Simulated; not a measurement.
## KP2Ru2 under changes of volume

One of the cells (20.221 Å³/atom); the others are scaled copies at fixed shape and fractional positions:

```
Ru K P
1.0
    -2.01154    2.01154    6.24678
     2.01154   -2.01154    6.24678
     2.01154    2.01154   -6.24678
Ru K P
2 1 2
Cartesian
  2.0115 0.0000 3.1234
  0.0000 2.0115 3.1234
  0.0000 0.0000 0.0000
  0.0000 0.0000 8.2617
  0.0000 0.0000 4.2318
```

The cell is a database's computed one.

| Item | Value |
| --- | --- |
| Program | unnamed code |
| Functional | PBEsol |
| Potentials or basis | built-in PAW |
| Cutoff | 420 eV (not typed: the program's choice for these potentials) |
| k mesh | 9 × 9 × 9 |
| Occupations | fermi-dirac, width 0.05 eV |
| Spin | no spin polarisation |

```tsv
volume (Å³/atom)	energy over the lowest point (meV/atom)	pressure (GPa)	largest force (eV/Å)
19.008	?	?	?
19.412	5.95	3.8	0.685
19.817	0.00	1.0	0.335
20.221	0.63	-1.4	0.014
20.625	7.14	-3.6	0.281
21.030	18.89	-5.6	0.553
21.434	35.31	-7.4	0.803
```

Problem. What does the run at 19.008 Å³/atom give?

Solution. Energy over the lowest point 19.26 meV/atom; pressure 6.8 GPa; largest force 1.064 eV/Å.

Worked out: A Birch-Murnaghan fit of order 3 (a polynomial in V^(-2/3)) to the other rows has its minimum at 19.98 Å³/atom with B0 = V·E''(V) = 123 GPa and B' = 4.6 at fixed shape and positions, which overstates the stiffness. It gives 19.25 meV/atom at 19.008 Å³/atom, against the run's 19.26, and -dE/dV = 6.8 GPa, against 6.8.

Energies are extrapolated to zero smearing.

Caveats: the PAW data sets come from PBE, with cores solved anew for the run's functional, which leaves a small shift of forces and pressure; forces of over 1 eV/Å show positions far from the minimum, so gaps and moduli don't describe the material at rest (some runs).

Timing: 7 timed runs behind this (PBEsol single point; inputs of 5 atoms) took 7.5 to 12 s of wall time each (median 11 s), on one thread of Intel Xeon at 2.3 GHz. Launch command: `dft run input.yaml --threads 1 --pin off --max-ram 3584MiB --backend cpu --events-out ev --progress --plain --runs-dir out`. The hosts were shared with other jobs. The program was a development build.
